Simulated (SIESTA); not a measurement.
Runs of SIESTA 5.4.2 on MoRu. Symmetry: P-6m2, No. 187, hexagonal system. The conventional cell has a = 2.777 Å, b = 2.777 Å, c = 4.464 Å, α = 90.00°, β = 90.00°, γ = 120.00°. Ru (site symmetry -6m2) has 6 Mo at 2.75 Å and 6 Ru at 2.78 Å as nearest neighbours. Around Mo (site symmetry -6m2) lie 6 Ru at 2.75 Å and 6 Mo at 2.78 Å. The cell comes from a database or a generator and needn't be the stable form of this composition.

| task | level | potentials or basis | cell | gap on the mesh (eV) | pressure (GPa) | V0 of scaled cells (Å³/atom) | B0 (GPa) |
| --- | --- | --- | --- | --- | --- | --- | --- |
| equation of state | PBEsol | PseudoDojo 0.4 standard (PBEsol files), DZP (energy shift 0.003 Ry; two zetas on semicore shells) | as given | - | - | 14.48 | (a) |
| band structure | LDA | PseudoDojo 0.4 standard (LDA files), DZP (energy shift 0.003 Ry; two zetas on semicore shells) | as given | none | -13.3 | - | - |
| equation of state | LDA | PseudoDojo 0.4 standard (LDA files), DZP (energy shift 0.003 Ry; two zetas on semicore shells) | as given | - | - | (b) | 322 |
| single point | PBEsol | PseudoDojo 0.4 standard (PBEsol files), DZP (energy shift 0.003 Ry; two zetas on semicore shells) | atoms moved at random, drawn with an rms of 0.05 Å | none | -7.8 | - | - |
| band structure | PBEsol | PseudoDojo 0.4 standard (PBEsol files), DZP (energy shift 0.003 Ry; two zetas on semicore shells) | as given | none | -8.3 | - | - |
| single point | PBEsol | PseudoDojo 0.4 standard (PBEsol files), DZP (energy shift 0.003 Ry; two zetas on semicore shells) | as given | none | -8.3 | - | - |

Alike in all rows: no spin polarisation; k mesh 11 × 11 × 6; smearing fermi-dirac 0.05 eV; grid cutoff 800 Ry; energy shift 0.003 Ry.

Question: Fill in the values left out.

Answer: (a) 307; (b) 14.24.

Caveats: the basis of atomic orbitals isn't converged, which shifts pressures, moduli and gaps; the cell was scaled at fixed shape and fractional positions, which overstates the stiffness of a crystal with free parameters, most of all of layers and chains (some runs).

A k mesh can miss the band edges, and the runs leave out spin-orbit coupling on Mo, Ru.

A gap of «none» marks a metal or a gap under the smearing width.

Runs at the PBE level aren't shown here.

Wall times with 2 atoms in the input: PBEsol band structure, 2.1 min; PBEsol single point (2 runs), 2.1 to 2.2 min each; LDA band structure, 2.7 min; PBEsol equation of state, 15 min; LDA equation of state, 20 min. They ran on one thread of Arm Neoverse V1 or Intel Xeon Platinum 8259CL (Skylake/Cascade Lake). This isn't a like-for-like benchmark. The hosts were shared, so the times are rough.
